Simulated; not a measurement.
# BH3Br (doublet): wave-function methods side by side at distance B1–H4 along a hydrogen transfer = 1.194 Å, cc-pVDZ

Aim: climb from Hartree-Fock through coupled cluster and multireference methods for BH3Br (doublet) at one geometry and basis, and see what each rung misses.

The runs use an electronic-structure code, Gaussian basis; cc-pVDZ, core rule «outside noble gas», up to 15 orbitals frozen.

To be run: UHF; CCSD(T) on ROHF; CCSD(T) on UHF; BCCD(T) on ROHF; CISD; CCSDT(Q) on ROHF; CCSDT(Q) on UHF; CASSCF and MRCISD+Q, 3 electrons in 3 orbitals; CASSCF and NEVPT2, 3 electrons in 3 orbitals; CASSCF and NEVPT2, 13 electrons in 11 orbitals.

8 further runs of the same task are left out: 1 for a known fault of the program, 5 that didn't finish, 2 set aside as unsound or not needed.

## 1. The system

The geometry derives from fragments relaxed apart (PBE0/def2-TZVP) and kept rigid, so it is no stationary point. A hydrogen atom is moved between rigid fragments. No spin-orbit coupling is included. The filled d shell of Br may be among the frozen orbitals whatever the setting's name suggests; the logs give the count.

5 atoms, charge 0, spin multiplicity 2.

Atoms are counted from 1 here; the program's logs count them from 0.

Bond lengths: B1–H2 1.193 Å, B1–H3 1.193 Å, B1–H4 1.193 Å. Angles: H2–B1–H3 120.0°, H2–B1–H4 120.0°, H3–B1–H4 120.0°.

In the tables R marks a restricted open-shell determinant and U an unrestricted one; 'pair' is the active space of 3 electrons in 3 orbitals; 'valence' is the active space of 13 electrons in 11 orbitals; energies count from the table's Hartree-Fock row.

## 2. UHF

Contents of in.yaml:

```yaml
crystal:
  periodic: [false, false, false]
  atoms:
    - {symbol: B, position_ang: [-3.014978, 0.000000, 0.000000]}
    - {symbol: H, position_ang: [-3.611711, 1.033571, 0.000000]}
    - {symbol: H, position_ang: [-3.611711, -1.033571, 0.000000]}
    - {symbol: H, position_ang: [-1.821512, 0.000000, 0.000000]}
    - {symbol: Br, position_ang: [0.522022, 0.000000, 0.000000]}
basis:
  gaussian: {orbitals: cc-pVDZ}
magnetization: {spin_polarized: true, initial_magnetization: 1}
hamiltonian: {xc: hf}
output: {orbitals: {seedname: orbitals}}
```

Launch:

```bash
$ dft run in.yaml --threads 1 --pin off --events-out ev --progress --plain --max-ram 2393MiB
```

Output:

```text
Functional definition: HF
  name "HF"
  cite "Fock, Z. Phys. 61, 126 (1930) doi:10.1007/BF01340294"
  parent pbe
  exchange = exact_x
  correlation = 0
574 factors; integrals over basis functions are off by at most 1.2e-3 eV
mean field evaluation 1: about -70713.8466 eV, gradient 1.0e1 eV
mean field evaluation 2: about -70713.8642 eV, gradient 1.0e1 eV
mean field evaluation 4: about -70715.5999 eV, gradient 1.8e0 eV
mean field evaluation 8: about -70715.6908 eV, gradient 3.1e-3 eV
mean field evaluation 16: about -70714.8590 eV, gradient 7.7e0 eV
mean field evaluation 32: about -70715.4537 eV, gradient 3.7e0 eV
mean field evaluation 64: about -70714.8296 eV, gradient 8.1e0 eV
mean field evaluation 96: about -70710.3123 eV, gradient 1.1e0 eV
mean field -70715.69080036 eV, -2598.7537040964 hartree, gradient 9.9e-6 eV, S^2 0.756830; 4 other end points of the search recorded, 0 dependent functions left out
reference -70715.69080036 eV, -2598.7537040964 hartree; 22, 21 occupied and 34, 35 virtual orbitals, 574 factors
Total energy: -70715.69080036 eV, -2598.7537040964 hartree
```

Run time: 1.7 s. Hardware: 1 thread of Intel Xeon 6975P-C, shared host.

From the report: ⟨S²⟩ of the determinant 0.757 (pure doublet: 0.75).

## 3. CCSD(T) on ROHF

Edit in.yaml of step 2 so:

```diff
@@ -10,4 +10,3 @@
   gaussian: {orbitals: cc-pVDZ}
-magnetization: {spin_polarized: true, initial_magnetization: 1}
-hamiltonian: {xc: hf}
-output: {orbitals: {seedname: orbitals}}
+magnetization: {spin_polarized: false, initial_magnetization: 1}
+correlation: {method: ccsd_t, electrons: outside_noble_gas}
```

Launched as before.

Output:

```text
Functional definition: HF
  name "HF"
  cite "Fock, Z. Phys. 61, 126 (1930) doi:10.1007/BF01340294"
  parent pbe
  exchange = exact_x
  correlation = 0
574 factors; integrals over basis functions are off by at most 1.2e-3 eV
mean field evaluation 1: about -70713.6036 eV, gradient 1.2e1 eV
mean field evaluation 2: about -70713.6208 eV, gradient 1.2e1 eV
mean field evaluation 4: about -70715.5310 eV, gradient 2.2e0 eV
mean field evaluation 8: about -70715.5916 eV, gradient 1.0e-1 eV
mean field evaluation 16: about -70715.5644 eV, gradient 4.5e-1 eV
mean field evaluation 32: about -70715.3234 eV, gradient 1.3e-4 eV
mean field evaluation 64: about -70715.3297 eV, gradient 5.4e-1 eV
mean field evaluation 96: about -70715.4464 eV, gradient 1.7e0 eV
mean field evaluation 128: about -70715.3289 eV, gradient 7.9e-1 eV
mean field evaluation 160: about -70715.3342 eV, gradient 4.4e-2 eV
mean field evaluation 192: about -70715.2856 eV, gradient 3.0e0 eV
mean field -70715.59172067 eV, -2598.7500629849 hartree, gradient 3.3e-6 eV, S^2 0.750000; 13 other end points of the search recorded, 0 dependent functions left out
mean field evaluation 224: about -70715.6908 eV, gradient 3.1e-3 eV
mean field evaluation 256: about -70715.4292 eV, gradient 7.1e-4 eV
mean field evaluation 288: about -70715.5367 eV, gradient 1.5e0 eV
mean field evaluation 320: about -70715.4292 eV, gradient 2.2e-4 eV
determinant -70715.59172067 eV, -2598.7500629849 hartree, with singles and doubles -70721.84016311 eV, -2598.9796890094 hartree
determinant -70715.33423228 eV, -2598.7406004611 hartree, with singles and doubles -70721.57156328 eV, -2598.9698181476 hartree
determinant -70715.32336269 eV, -2598.7402010111 hartree, with singles and doubles -70721.56168350 eV, -2598.9694550724 hartree
determinant -70715.59172067 eV, -2598.7500629849 hartree, with singles and doubles -70721.84013077 eV, -2598.9796878209 hartree
determinant -70715.33423228 eV, -2598.7406004611 hartree, with singles and doubles -70721.57153821 eV, -2598.9698172262 hartree
determinant -70715.32336269 eV, -2598.7402010111 hartree, with singles and doubles -70721.56166613 eV, -2598.9694544342 hartree
15 core orbitals not correlated: weight in the atoms' cores, before any rotation towards them, 1.000 or more for the frozen orbitals, at most 0.000 for the correlated occupied ones
reference -70715.59172067 eV, -2598.7500629849 hartree; 7, 6 occupied and 34, 35 virtual orbitals, 574 factors
second order -5.17029781 eV of doubles, -0.06578764 eV of singles
cycle   1  -6.24841688 eV  change   -6.8e-6 eV  update   3.4e-6
perturbative correction -0.07624778 eV, -0.0028020541 hartree
Total energy: -70721.91638532 eV, -2598.9824901240 hartree
```

Wall time 7 s (1 thread of Intel Xeon 6975P-C, shared host).

From the report: correlation -6.3247 eV; T1 0.011; largest double amplitude 0.04.

## 4. CCSD(T) on UHF

Edit in.yaml of step 3 so:

```diff
@@ -10,3 +10,3 @@
   gaussian: {orbitals: cc-pVDZ}
-magnetization: {spin_polarized: false, initial_magnetization: 1}
+magnetization: {spin_polarized: true, initial_magnetization: 1}
 correlation: {method: ccsd_t, electrons: outside_noble_gas}
```

The command is unchanged.

Output:

```text
Functional definition: HF
  name "HF"
  cite "Fock, Z. Phys. 61, 126 (1930) doi:10.1007/BF01340294"
  parent pbe
  exchange = exact_x
  correlation = 0
574 factors; integrals over basis functions are off by at most 1.2e-3 eV
mean field evaluation 1: about -70713.8466 eV, gradient 1.0e1 eV
mean field evaluation 2: about -70713.8642 eV, gradient 1.0e1 eV
mean field evaluation 4: about -70715.5999 eV, gradient 1.8e0 eV
mean field evaluation 8: about -70715.6908 eV, gradient 3.1e-3 eV
mean field evaluation 16: about -70715.5743 eV, gradient 1.8e0 eV
mean field evaluation 32: about -70715.4183 eV, gradient 7.3e-4 eV
mean field evaluation 64: about -70715.4188 eV, gradient 4.3e-2 eV
mean field evaluation 96: about -70715.6897 eV, gradient 4.5e-2 eV
mean field evaluation 128: about -70715.5881 eV, gradient 1.6e0 eV
mean field evaluation 160: about -70715.4183 eV, gradient 4.5e-3 eV
mean field evaluation 192: about -70715.6863 eV, gradient 4.2e-1 eV
mean field evaluation 224: about -70715.6908 eV, gradient 6.3e-3 eV
mean field -70715.69080036 eV, -2598.7537040964 hartree, gradient 1.8e-6 eV, S^2 0.756830; 13 other end points of the search recorded, 0 dependent functions left out
determinant -70715.69080036 eV, -2598.7537040964 hartree, with singles and doubles -70721.84426452 eV, -2598.9798397335 hartree
determinant -70715.42918904 eV, -2598.7440900576 hartree, with singles and doubles -70721.57574179 eV, -2598.9699717049 hartree
determinant -70715.41829340 eV, -2598.7436896503 hartree, with singles and doubles -70721.56585649 eV, -2598.9696084269 hartree
determinant -70715.69080036 eV, -2598.7537040964 hartree, with singles and doubles -70721.84423052 eV, -2598.9798384838 hartree
determinant -70715.42918904 eV, -2598.7440900576 hartree, with singles and doubles -70721.57571177 eV, -2598.9699706017 hartree
determinant -70715.41829340 eV, -2598.7436896503 hartree, with singles and doubles -70721.56583381 eV, -2598.9696075935 hartree
15 core orbitals not correlated: weight in the atoms' cores, before any rotation towards them, 1.000 or more for the frozen orbitals, at most 0.000 for the correlated occupied ones
reference -70715.69080036 eV, -2598.7537040964 hartree; 7, 6 occupied and 34, 35 virtual orbitals, 574 factors
second order -5.12225843 eV of doubles, -0.00000000 eV of singles
cycle   1  -6.15343663 eV  change   -6.5e-6 eV  update   3.3e-6
perturbative correction -0.07438330 eV, -0.0027335359 hartree
Total energy: -70721.91862029 eV, -2598.9825722574 hartree
```

Wall time 6 s (1 thread of Intel Xeon 6975P-C, shared host).

From the report: ⟨S²⟩ of the determinant 0.757 (pure doublet: 0.75); correlation -6.2278 eV; T1 0.007; largest double amplitude 0.04.

## 5. BCCD(T) on ROHF

Edit in.yaml of step 4 so:

```diff
@@ -10,3 +10,3 @@
   gaussian: {orbitals: cc-pVDZ}
-magnetization: {spin_polarized: true, initial_magnetization: 1}
-correlation: {method: ccsd_t, electrons: outside_noble_gas}
+magnetization: {spin_polarized: false, initial_magnetization: 1}
+correlation: {method: bccd_t, electrons: outside_noble_gas}
```

The command is unchanged.

Output:

```text
Functional definition: HF
  name "HF"
  cite "Fock, Z. Phys. 61, 126 (1930) doi:10.1007/BF01340294"
  parent pbe
  exchange = exact_x
  correlation = 0
574 factors; integrals over basis functions are off by at most 1.2e-3 eV
mean field evaluation 1: about -70713.6036 eV, gradient 1.2e1 eV
mean field evaluation 2: about -70713.6208 eV, gradient 1.2e1 eV
mean field evaluation 4: about -70715.5310 eV, gradient 2.2e0 eV
mean field evaluation 8: about -70715.5916 eV, gradient 1.0e-1 eV
mean field evaluation 16: about -70715.5644 eV, gradient 4.5e-1 eV
mean field evaluation 32: about -70715.3234 eV, gradient 1.3e-4 eV
mean field evaluation 64: about -70715.3297 eV, gradient 5.4e-1 eV
mean field evaluation 96: about -70715.4464 eV, gradient 1.7e0 eV
mean field evaluation 128: about -70715.3289 eV, gradient 7.9e-1 eV
mean field evaluation 160: about -70715.3342 eV, gradient 4.4e-2 eV
mean field evaluation 192: about -70715.2856 eV, gradient 3.0e0 eV
mean field -70715.59172067 eV, -2598.7500629849 hartree, gradient 3.3e-6 eV, S^2 0.750000; 13 other end points of the search recorded, 0 dependent functions left out
mean field evaluation 224: about -70715.6908 eV, gradient 3.1e-3 eV
mean field evaluation 256: about -70715.4292 eV, gradient 7.1e-4 eV
mean field evaluation 288: about -70715.5367 eV, gradient 1.5e0 eV
mean field evaluation 320: about -70715.4292 eV, gradient 2.2e-4 eV
determinant -70715.59172067 eV, -2598.7500629849 hartree, with singles and doubles -70721.84016311 eV, -2598.9796890094 hartree
determinant -70715.33423228 eV, -2598.7406004611 hartree, with singles and doubles -70721.57156328 eV, -2598.9698181476 hartree
determinant -70715.32336269 eV, -2598.7402010111 hartree, with singles and doubles -70721.56168350 eV, -2598.9694550724 hartree
determinant -70715.59172067 eV, -2598.7500629849 hartree, with singles and doubles -70721.84013077 eV, -2598.9796878209 hartree
determinant -70715.33423228 eV, -2598.7406004611 hartree, with singles and doubles -70721.57153821 eV, -2598.9698172262 hartree
determinant -70715.32336269 eV, -2598.7402010111 hartree, with singles and doubles -70721.56166613 eV, -2598.9694544342 hartree
15 core orbitals not correlated: weight in the atoms' cores, before any rotation towards them, 1.000 or more for the frozen orbitals, at most 0.000 for the correlated occupied ones
reference -70715.59172067 eV, -2598.7500629849 hartree; 7, 6 occupied and 34, 35 virtual orbitals, 574 factors
second order -5.17029781 eV of doubles, -0.06578764 eV of singles
cycle   1  -6.24866040 eV  change   -2.5e-4 eV  update   1.3e-3
cycle   2  -6.24792570 eV  change    7.3e-4 eV  update   5.1e-4
cycle   3  -6.24777009 eV  change    1.6e-4 eV  update   2.1e-4
cycle   4  -6.24781726 eV  change   -4.7e-5 eV  update   6.6e-5
cycle   5  -6.24782159 eV  change   -4.3e-6 eV  update   2.6e-5
cycle   6  -6.24781891 eV  change    2.7e-6 eV  update   9.8e-6
perturbative correction -0.07685590 eV, -0.0028244024 hartree
Total energy: -70721.91639548 eV, -2598.9824904971 hartree
```

It took 6.5 s on 1 thread of Intel Xeon 6975P-C, shared host.

From the report: correlation -6.3247 eV; largest double amplitude 0.04.

## 6. CISD

Edit in.yaml of step 5 so:

```diff
@@ -11,2 +11,2 @@
 magnetization: {spin_polarized: false, initial_magnetization: 1}
-correlation: {method: bccd_t, electrons: outside_noble_gas}
+correlation: {active_space: {ras: {orbitals: [6, 1, 34], electrons: 13, max_holes: 2, max_particles: 2}, fixed_orbitals: true}}
```

Launched as before.

Output:

```text
Functional definition: HF
  name "HF"
  cite "Fock, Z. Phys. 61, 126 (1930) doi:10.1007/BF01340294"
  parent pbe
  exchange = exact_x
  correlation = 0
574 factors; integrals over basis functions are off by at most 1.2e-3 eV
mean field evaluation 1: about -70713.6036 eV, gradient 1.2e1 eV
mean field evaluation 2: about -70713.6208 eV, gradient 1.2e1 eV
mean field evaluation 4: about -70715.5310 eV, gradient 2.2e0 eV
mean field evaluation 8: about -70715.5916 eV, gradient 1.0e-1 eV
mean field evaluation 16: about -70715.3342 eV, gradient 5.7e-2 eV
mean field evaluation 32: about -70715.3559 eV, gradient 2.8e-1 eV
mean field evaluation 64: about -70715.3342 eV, gradient 3.1e-2 eV
mean field evaluation 96: about -70715.3342 eV, gradient 5.5e-2 eV
mean field -70715.59172067 eV, -2598.7500629849 hartree, gradient 3.3e-6 eV, S^2 0.750000; 13 other end points of the search recorded, 0 dependent functions left out
reference -70715.59172067 eV, -2598.7500629849 hartree; 22, 21 occupied and 34, 35 virtual orbitals, 574 factors
state -70721.37543013 eV, -2598.9626103874 hartree
Total energy: -70721.37543013 eV, -2598.9626103874 hartree
```

Run time: 4 s. Hardware: 1 thread of Intel Xeon 6975P-C, shared host.

From the report: 29,323 determinants.

## 7. CCSDT(Q) on ROHF

Edit in.yaml of step 6 so:

```diff
@@ -11,2 +11,2 @@
 magnetization: {spin_polarized: false, initial_magnetization: 1}
-correlation: {active_space: {ras: {orbitals: [6, 1, 34], electrons: 13, max_holes: 2, max_particles: 2}, fixed_orbitals: true}}
+correlation: {method: ccsdt_q, electrons: outside_noble_gas}
```

The command is unchanged.

Output:

```text
Functional definition: HF
  name "HF"
  cite "Fock, Z. Phys. 61, 126 (1930) doi:10.1007/BF01340294"
  parent pbe
  exchange = exact_x
  correlation = 0
1040 factors; integrals over basis functions are off by at most 2.3e-7 eV
mean field evaluation 1: about -70713.6024 eV, gradient 1.2e1 eV
mean field evaluation 2: about -70713.6201 eV, gradient 1.2e1 eV
mean field evaluation 4: about -70715.5310 eV, gradient 2.2e0 eV
mean field evaluation 8: about -70715.5916 eV, gradient 1.0e-1 eV
mean field evaluation 16: about -70715.5632 eV, gradient 4.5e-1 eV
mean field evaluation 32: about -70715.3234 eV, gradient 1.3e-4 eV
mean field evaluation 64: about -70715.3298 eV, gradient 5.4e-1 eV
mean field evaluation 96: about -70715.4463 eV, gradient 1.7e0 eV
mean field evaluation 128: about -70715.3332 eV, gradient 2.8e-1 eV
mean field evaluation 160: about -70715.3342 eV, gradient 4.4e-2 eV
mean field evaluation 192: about -70715.4263 eV, gradient 5.7e0 eV
mean field -70715.59174702 eV, -2598.7500639535 hartree, gradient 3.7e-6 eV, S^2 0.750000; 13 other end points of the search recorded, 0 dependent functions left out
mean field evaluation 224: about -70715.6908 eV, gradient 3.7e-3 eV
mean field evaluation 256: about -70715.4292 eV, gradient 1.1e-3 eV
mean field evaluation 288: about -70715.6455 eV, gradient 1.0e0 eV
mean field evaluation 320: about -70715.4183 eV, gradient 2.7e-4 eV
determinant -70715.59174702 eV, -2598.7500639535 hartree, with singles and doubles -70721.84017534 eV, -2598.9796894588 hartree
determinant -70715.33425482 eV, -2598.7406012894 hartree, with singles and doubles -70721.57157319 eV, -2598.9698185117 hartree
determinant -70715.32338441 eV, -2598.7402018093 hartree, with singles and doubles -70721.56169282 eV, -2598.9694554150 hartree
determinant -70715.59174702 eV, -2598.7500639535 hartree, with singles and doubles -70721.84014305 eV, -2598.9796882720 hartree
determinant -70715.33425482 eV, -2598.7406012894 hartree, with singles and doubles -70721.57154817 eV, -2598.9698175922 hartree
determinant -70715.32338441 eV, -2598.7402018093 hartree, with singles and doubles -70721.56167545 eV, -2598.9694547764 hartree
15 core orbitals not correlated: weight in the atoms' cores, before any rotation towards them, 1.000 or more for the frozen orbitals, at most 0.000 for the correlated occupied ones
reference -70715.59174702 eV, -2598.7500639535 hartree; 7, 6 occupied and 34, 35 virtual orbitals, 1040 factors
second order -5.17030964 eV of doubles, -0.06578774 eV of singles
cycle   1  -6.01936720 eV  change   -7.8e-1 eV  update   5.8e-2
cycle   2  -6.31790579 eV  change   -3.0e-1 eV  update   2.0e-2
cycle   3  -6.33819240 eV  change   -2.0e-2 eV  update   6.6e-3
cycle   4  -6.34049227 eV  change   -2.3e-3 eV  update   3.1e-3
cycle   5  -6.34023704 eV  change    2.6e-4 eV  update   1.7e-3
cycle   6  -6.33987841 eV  change    3.6e-4 eV  update   7.4e-4
cycle   7  -6.33988990 eV  change   -1.1e-5 eV  update   3.8e-4
cycle   8  -6.34004320 eV  change   -1.5e-4 eV  update   2.1e-4
cycle   9  -6.34005234 eV  change   -9.1e-6 eV  update   1.2e-4
cycle  10  -6.33998646 eV  change    6.6e-5 eV  update   6.1e-5
cycle  11  -6.33998691 eV  change   -4.5e-7 eV  update   2.9e-5
cycle  12  -6.34000948 eV  change   -2.3e-5 eV  update   1.4e-5
cycle  13  -6.34001810 eV  change   -8.6e-6 eV  update   7.4e-6
cycle  14  -6.34002460 eV  change   -6.5e-6 eV  update   3.8e-6
cycle  15  -6.34002520 eV  change   -6.0e-7 eV  update   1.9e-6
cycle  16  -6.34002449 eV  change    7.1e-7 eV  update   1.2e-6
perturbative correction -0.00526490 eV, -0.0001934816 hartree
Total energy: -70721.93703642 eV, -2598.9832490378 hartree
```

Wall time 35 s (1 thread of Intel Xeon 6975P-C, shared host); peak memory 0.72 GiB.

From the report: correlation -6.3453 eV; T1 0.011; largest double amplitude 0.05.

## 8. CCSDT(Q) on UHF

Edit in.yaml of step 7 so:

```diff
@@ -10,3 +10,3 @@
   gaussian: {orbitals: cc-pVDZ}
-magnetization: {spin_polarized: false, initial_magnetization: 1}
+magnetization: {spin_polarized: true, initial_magnetization: 1}
 correlation: {method: ccsdt_q, electrons: outside_noble_gas}
```

Launched as before.

Output:

```text
Functional definition: HF
  name "HF"
  cite "Fock, Z. Phys. 61, 126 (1930) doi:10.1007/BF01340294"
  parent pbe
  exchange = exact_x
  correlation = 0
1040 factors; integrals over basis functions are off by at most 2.3e-7 eV
mean field evaluation 1: about -70713.8454 eV, gradient 1.0e1 eV
mean field evaluation 2: about -70713.8634 eV, gradient 1.0e1 eV
mean field evaluation 4: about -70715.6000 eV, gradient 1.8e0 eV
mean field evaluation 8: about -70715.6908 eV, gradient 3.1e-3 eV
mean field evaluation 16: about -70715.5731 eV, gradient 1.8e0 eV
mean field evaluation 32: about -70715.4183 eV, gradient 7.3e-4 eV
mean field evaluation 64: about -70715.4188 eV, gradient 4.3e-2 eV
mean field evaluation 96: about -70715.6896 eV, gradient 4.8e-2 eV
mean field evaluation 128: about -70715.4183 eV, gradient 9.1e-6 eV
mean field evaluation 160: about -70714.8473 eV, gradient 8.0e0 eV
mean field evaluation 192: about -70715.6908 eV, gradient 1.9e-2 eV
mean field evaluation 224: about -70715.3618 eV, gradient 2.6e0 eV
mean field -70715.69082687 eV, -2598.7537050707 hartree, gradient 1.2e-6 eV, S^2 0.756830; 13 other end points of the search recorded, 0 dependent functions left out
determinant -70715.69082687 eV, -2598.7537050707 hartree, with singles and doubles -70721.84427665 eV, -2598.9798401791 hartree
determinant -70715.42921186 eV, -2598.7440908962 hartree, with singles and doubles -70721.57575176 eV, -2598.9699720715 hartree
determinant -70715.41831538 eV, -2598.7436904580 hartree, with singles and doubles -70721.56586562 eV, -2598.9696087625 hartree
determinant -70715.69082687 eV, -2598.7537050707 hartree, with singles and doubles -70721.84424266 eV, -2598.9798389299 hartree
determinant -70715.42921186 eV, -2598.7440908962 hartree, with singles and doubles -70721.57572161 eV, -2598.9699709632 hartree
determinant -70715.41831538 eV, -2598.7436904580 hartree, with singles and doubles -70721.56584309 eV, -2598.9696079344 hartree
15 core orbitals not correlated: weight in the atoms' cores, before any rotation towards them, 1.000 or more for the frozen orbitals, at most 0.000 for the correlated occupied ones
reference -70715.69082687 eV, -2598.7537050707 hartree; 7, 6 occupied and 34, 35 virtual orbitals, 1040 factors
second order -5.12227017 eV of doubles, -0.00000000 eV of singles
cycle   1  -5.91492751 eV  change   -7.9e-1 eV  update   5.9e-2
cycle   2  -6.21956758 eV  change   -3.0e-1 eV  update   2.1e-2
cycle   3  -6.24066375 eV  change   -2.1e-2 eV  update   6.3e-3
cycle   4  -6.24332736 eV  change   -2.7e-3 eV  update   2.9e-3
cycle   5  -6.24315756 eV  change    1.7e-4 eV  update   1.6e-3
cycle   6  -6.24287712 eV  change    2.8e-4 eV  update   7.5e-4
cycle   7  -6.24290879 eV  change   -3.2e-5 eV  update   3.8e-4
cycle   8  -6.24305446 eV  change   -1.5e-4 eV  update   2.0e-4
cycle   9  -6.24306014 eV  change   -5.7e-6 eV  update   1.2e-4
cycle  10  -6.24299686 eV  change    6.3e-5 eV  update   6.1e-5
cycle  11  -6.24299396 eV  change    2.9e-6 eV  update   3.0e-5
cycle  12  -6.24301692 eV  change   -2.3e-5 eV  update   1.5e-5
cycle  13  -6.24302442 eV  change   -7.5e-6 eV  update   7.5e-6
cycle  14  -6.24303109 eV  change   -6.7e-6 eV  update   3.7e-6
cycle  15  -6.24303213 eV  change   -1.0e-6 eV  update   1.9e-6
cycle  16  -6.24303188 eV  change    2.4e-7 eV  update   1.2e-6
perturbative correction -0.00518210 eV, -0.0001904387 hartree
Total energy: -70721.93904086 eV, -2598.9833226994 hartree
```

It took 29 s on 1 thread of Intel Xeon 6975P-C, shared host; peak memory 0.57 GiB.

From the report: ⟨S²⟩ of the determinant 0.757 (pure doublet: 0.75); correlation -6.2482 eV; T1 0.007; largest double amplitude 0.05.

[end of part 1 of 2]
